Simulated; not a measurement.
# InSe: response to strain

Aim: deform InSe (equal xx and yy strain of +3 %) and compute stress, forces and field gradients with LAPW, PAW and all-electron datasets made for the crystal.

Method: DFT PBE, scalar-relativistic.

## 1. The starting structure

The structure is monoclinic, space group C2/m (No. 12). The conventional cell has a = 11.736 Å, b = 4.110 Å, c = 4.610 Å, α = 90.00°, β = 110.30°, γ = 90.00°. In (site symmetry m) has 3 Se at 2.58 to 2.78 Å and 1 In at 2.74 Å as nearest neighbours. Se (site symmetry m) has 3 In at 2.58 to 2.78 Å as nearest neighbours.

Structure file:

```cif
data_structure
_symmetry_space_group_name_H-M 'C2/m'
_symmetry_Int_Tables_number 12
_cell_length_a 11.7358
_cell_length_b 4.1100
_cell_length_c 4.6100
_cell_angle_alpha 90.000
_cell_angle_beta 110.301
_cell_angle_gamma 90.000
_cell_volume 208.55
loop_
_atom_site_label
_atom_site_type_symbol
_atom_site_symmetry_multiplicity
_atom_site_Wyckoff_symbol
_atom_site_fract_x
_atom_site_fract_y
_atom_site_fract_z
_atom_site_occupancy
In1 In 4 i 0.38400 0.50000 0.00500 1
Se1 Se 4 i 0.16000 0.50000 0.64200 1
```

The file gives the conventional cell by its symmetry; the runs use the cell typed in the input.

Atoms are numbered in the order of the input: In1, In2, Se3, Se4.

## 2. After the deformation

Space group C2/m before, C2/m after.

## 3. All-electron LAPW

The input, input.yaml:

```yaml
crystal:
  lattice:
    - [6.0439397569, -2.11665, 0.0]
    - [6.0439397569, 2.11665, 0.0]
    - [-1.6473981671, 0.0, 4.3236564064]
  atoms:
    - { symbol: In, position: [0.884, 0.884, 0.005] }
    - { symbol: In, position: [0.116, 0.116, 0.995] }
    - { symbol: Se, position: [0.66, 0.66, 0.642] }
    - { symbol: Se, position: [0.34, 0.34, 0.358] }
kpoints:
  mp_grid: { grid: [7, 7, 6] }
  band_path:
    path:
      - [0.0, 0.0, 0.0]
      - [-0.2851131743, 0.2851131743, 0.0]
      - [-0.7148868257, -0.2851131743, 0.0]
      - [-0.5, -0.5, 0.0]
      - [0.0, 0.0, 0.0]
      - [-0.5, -0.5, 0.5]
      - [-0.7475489336, -0.2524510664, 0.5]
      - [-0.2524510664, 0.2524510664, 0.5]
      - [0.0, 0.0, 0.5]
    npoints: 5
scf:
  occupations: { method: fermi_dirac, width: 0.02 }
hamiltonian:
  xc: pbe
  pseudopotentials: { kind: all_electron, lapw: { basis_error: 0.0005 } }
output:
  forces: true
  stress: true
  eigenvalues: true
```

Started as:

```
$ dft run input.yaml --threads 1 --pin off --max-ram 4096MiB --backend cpu --events-out ev --progress --plain --runs-dir out
```

Standard output, cut to the lines that bear on the results:

```text
LAPW: plane waves up to 8.818 Å⁻¹, error target 5.0e-4 eV per atom; small_component_spin mean_spin; Se in spheres of 1.266 Å, 24 of its electrons in bands, Dirac shells []; In in spheres of 1.363 Å, 21 of its electrons in bands, Dirac shells []
[...]
Pseudopotentials: kind: all_electron
Pseudopotential: In, LAPW, valence charge 21, Koelling and Harmon's equation, gaussian nucleus
Pseudopotential: Se, LAPW, valence charge 24, Koelling and Harmon's equation, gaussian nucleus
Functional definition: PBE
[...]
Crystal: 4 atoms, lattice volume = 110.624 Å³
Basis set: ecut = 296.2711394829299 eV, 1275 PW (Γ), FFT grids on a1−a2, a2, a3, exchange–correlation at level 2
Bands: 54, of which v1, the nominal top of the filled ones, is band 45 counted from 1 (44 counted from 0)
Symmetry: 4 space group operations
Space group: C2/m (ITA 12), of the structure as read, at distance tolerance 4.8e-5 Å
k-points: 88 of 294
[...]
SCF iter   1: F=—  HF=-452345.608470 eV  |F-HF|=—  |Δ(HF+E_count)|=         —  Δρ=2.68e-2  dr2=1.69e0  ethr=1.88e-3  ⟨swp⟩=2.0  Hψ=29925  notcnv=0
[...]
the basis was enlarged: its passes take 757.7 KiB over the memory plan, 1 of 1 planned eigensolver slots
[...]
SCF iter   9: F=-452345.092398 eV  HF=-452345.092398 eV  |F-HF|=1.48e-8  |Δ(HF+E_count)|=   4.54e-7  Δρ=5.00e-6  dr2=4.36e-8  ethr=3.59e-10  ⟨swp⟩=3.0  Hψ=14412  notcnv=0
[...]
NSCF: frozen V_eff on 41 k-points
SCF converged after 9 iterations
Free energy (F): -452345.092398 eV
[...]
E sigma→0 (E₀):  -452345.092398 eV
Fermi energy:    9.828552 eV
[...]
--- Forces (eV/Å), atoms counted from 1 ---
  atom   1  In    -0.21808432     0.00000000     0.42636435
  atom   2  In     0.21808432     0.00000000    -0.42636435
  atom   3  Se    -0.62414242     0.00000000     0.09734926
  atom   4  Se     0.62414242     0.00000000    -0.09734926
[...]
--- Stress (GPa, compression-positive) ---
        0.260853       0.000000       1.859199
        0.000000      -1.718267       0.000000
        1.859199       0.000000      -0.191004
  P = ⅓ Tr σ = -0.5495 GPa (-5.495 kbar)
--- Band table (eV; the first three rows and the last of 88) ---
[...]
```

Wall time 3.5 min (1 thread of Arm Neoverse V1, shared host); peak memory 1.1 GiB.

Read from it: pressure -0.55 GPa; gap 0.73 eV; largest force 0.632 eV/Å.

## 4. PAW with frozen cores

The input, input.yaml:

```yaml
crystal:
  lattice:
    - [6.0439397569, -2.11665, 0.0]
    - [6.0439397569, 2.11665, 0.0]
    - [-1.6473981671, 0.0, 4.3236564064]
  atoms:
    - { symbol: In, position: [0.884, 0.884, 0.005] }
    - { symbol: In, position: [0.116, 0.116, 0.995] }
    - { symbol: Se, position: [0.66, 0.66, 0.642] }
    - { symbol: Se, position: [0.34, 0.34, 0.358] }
kpoints:
  mp_grid: { grid: [7, 7, 6] }
scf:
  occupations: { method: fermi_dirac, width: 0.02 }
hamiltonian:
  xc: pbe
  pseudopotentials: { kind: paw }
output:
  forces: true
  stress: true
  eigenvalues: true
  efg: { contact_densities: true }
```

Started as:

```
$ dft run input.yaml --threads 1 --pin off --max-ram 4096MiB --backend cpu --events-out ev --progress --plain --runs-dir out
```

Standard output, cut to the lines that bear on the results:

```text
In: output.efg is read without spin–orbit coupling, which moves field gradients at and beside such atoms by some per cent and up to a factor of two; PAW files take it under magnetization.noncollinear and magnetization.spin_orbit
[...]
Pseudopotentials: kind: paw
Pseudopotential: In, paw, valence charge 13, recommended cutoff 420 eV (normal)
Pseudopotential: Se, paw, valence charge 16, recommended cutoff 420 eV (normal)
[... 1 set-up line as earlier in the session ...]
[...]
Crystal: 4 atoms, lattice volume = 110.624 Å³
Basis set: ecut = 420 eV, 2159 PW (Γ), exchange–correlation on 90×90×64 points (8 copies of the dense FFT grid, shifted against one another)
Bands: 35, of which v1, the nominal top of the filled ones, is band 29 counted from 1 (28 counted from 0)
[... 2 set-up lines as earlier in the session ...]
k-points: 88 of 294
[...]
--- Stress (GPa, compression-positive) ---
        0.254455       0.000000       1.859796
        0.000000      -1.723785       0.000000
        1.859796       0.000000      -0.195569
  P = ⅓ Tr σ = -0.5550 GPa (-5.550 kbar)
--- PAW observables at the nuclei: V_zz in 10²¹ V/m², potentials from the cell's mean, atoms counted from 1 ---
  atom   1  In V_zz =   -17.290948   η = 0.0157   by run symmetry: allowed
            electrostatic potential = -7936.620370 V   contact ρ = 1133030.107652 e/Å³
  atom   2  In V_zz =   -17.290948   η = 0.0157   by run symmetry: allowed
            electrostatic potential = -7936.620370 V   contact ρ = 1133030.107652 e/Å³
  atom   3  Se V_zz =    +8.845007   η = 0.5197   by run symmetry: allowed
            electrostatic potential = -4710.796588 V   contact ρ = 262887.472286 e/Å³
  atom   4  Se V_zz =    +8.845007   η = 0.5197   by run symmetry: allowed
            electrostatic potential = -4710.796588 V   contact ρ = 262887.472286 e/Å³
--- Band table (eV; the first three rows and the last of 88) ---
[...]
```

It took 25 s on 1 thread of Arm Neoverse V1, shared host; peak memory 0.57 GiB.

Result: pressure -0.55 GPa; gap on the k mesh 0.73 eV; largest force 0.632 eV/Å; Vzz In1 -17.29 (η = 0.02), Se3 8.85 (η = 0.52) (10²¹ V/m²).

## 5. All-electron PAW on datasets made for the crystal

input.yaml: that of step 4 with these lines changed.

```diff
@@ -16,3 +16,3 @@
   xc: pbe
-  pseudopotentials: { kind: paw }
+  pseudopotentials: { kind: all_electron, datasets: crystal }
 output:
```

Started as:

```
$ dft run input.yaml --threads 1 --pin off --max-ram 4096MiB --backend cpu --events-out ev --progress --plain --runs-dir out
```

Standard output, cut to the lines that bear on the results:

```text
[...]
In: output.efg is read without spin–orbit coupling, which moves field gradients at and beside such atoms by some per cent and up to a factor of two; PAW files take it under magnetization.noncollinear and magnetization.spin_orbit
[...]
[... 1 set-up line as earlier in the session ...]
Pseudopotential: In, paw, valence charge 13, recommended cutoff 240 eV (normal), Koelling and Harmon's equation, gaussian nucleus
Pseudopotential: Se, paw, valence charge 16, recommended cutoff 240 eV (normal), Koelling and Harmon's equation, gaussian nucleus
[... 1 set-up line as earlier in the session ...]
[...]
Crystal: 4 atoms, lattice volume = 110.624 Å³
Basis set: ecut = 240 eV, 931 PW (Γ), exchange–correlation on 72×72×48 points (8 copies of the dense FFT grid, shifted against one another)
Bands: 23, of which v1, the nominal top of the filled ones, is band 19 counted from 1 (18 counted from 0)
[... 1 set-up line as earlier in the session ...]
[...]
--- PAW observables at the nuclei: V_zz in 10²¹ V/m², potentials from the cell's mean, atoms counted from 1 ---
  atom   1  In V_zz =   -17.319393   η = 0.0147   by run symmetry: allowed
            electrostatic potential = -7936.527854 V   contact ρ = 1132971.216195 e/Å³
  atom   2  In V_zz =   -17.319393   η = 0.0147   by run symmetry: allowed
            electrostatic potential = -7936.527854 V   contact ρ = 1132971.216195 e/Å³
  atom   3  Se V_zz =    +8.911770   η = 0.5208   by run symmetry: allowed
            electrostatic potential = -4710.768819 V   contact ρ = 262957.923265 e/Å³
  atom   4  Se V_zz =    +8.911770   η = 0.5208   by run symmetry: allowed
            electrostatic potential = -4710.768819 V   contact ρ = 262957.923265 e/Å³
--- Band table (eV; the first three rows and the last of 88) ---
  k-point 0: bands = ["-5.0673", "-5.0419", "-4.8015", "-4.7894", "-4.7579", "-4.7548", "-4.7353", "-4.6630", "-4.6514", "-4.5250", "-3.6262", "-1.9119", "5.0020", "5.5949", "5.7009", "6.9711", "7.2974", "7.9803", "8.3764", "11.9492"]
[...]
```

Wall time 30 s (1 thread of Arm Neoverse V1, shared host); peak memory 0.78 GiB.

Result: pressure -0.55 GPa; gap on the k mesh 0.73 eV; largest force 0.632 eV/Å; Vzz In1 -17.32 (η = 0.01), Se3 8.91 (η = 0.52) (10²¹ V/m²).

## 6. Side by side

Stress (GPa, compression positive):

```tsv
method	xx	yy	zz	yz	xz	xy
LAPW	0.26	-1.72	-0.19	0.00	1.86	0.00
PAW	0.25	-1.72	-0.20	0.00	1.86	0.00
crystal datasets	0.26	-1.72	-0.19	0.00	1.86	0.00
```

Forces (eV/Å):

```tsv
atom	LAPW x	LAPW y	LAPW z	PAW x	PAW y	PAW z	crystal datasets x	crystal datasets y	crystal datasets z
In1	-0.218	0.000	0.426	-0.218	0.000	0.426	-0.218	0.000	0.426
In2	0.218	0.000	-0.426	0.218	0.000	-0.426	0.218	0.000	-0.426
Se3	-0.624	0.000	0.097	-0.624	0.000	0.098	-0.624	0.000	0.097
Se4	0.624	0.000	-0.097	0.624	0.000	-0.098	0.624	0.000	-0.097
```

| method | pressure (GPa) | gap on the k mesh (eV) | largest force (eV/Å) | Vzz In1 (10²¹ V/m²) | Vzz Se3 (10²¹ V/m²) | SCF cycles, all passes |
| --- | --- | --- | --- | --- | --- | --- |
| LAPW | -0.55 | 0.73 | 0.632 | – | – | 9 |
| PAW | -0.55 | 0.73 | 0.632 | -17.29 | 8.85 | 7 |
| crystal datasets | -0.55 | 0.73 | 0.632 | -17.32 | 8.91 | 9 |

## 7. Summary of results

| quantity | value |
| --- | --- |
| pressure | LAPW -0.55, PAW -0.55, crystal datasets -0.55 GPa |
| largest shear or deviatoric stress (LAPW) | 1.86 GPa |

The largest part of the stress beyond the pressure is 1.86 GPa in size, in the xz component; the atoms are carried along and not relaxed. No run of the undeformed cell stands beside it, so the pressure holds what the given cell had before the change. PAW: stress within 0.01 GPa of LAPW, forces within 1 meV/Å. Crystal datasets: stress within 0.01 GPa of LAPW, forces within 1 meV/Å.
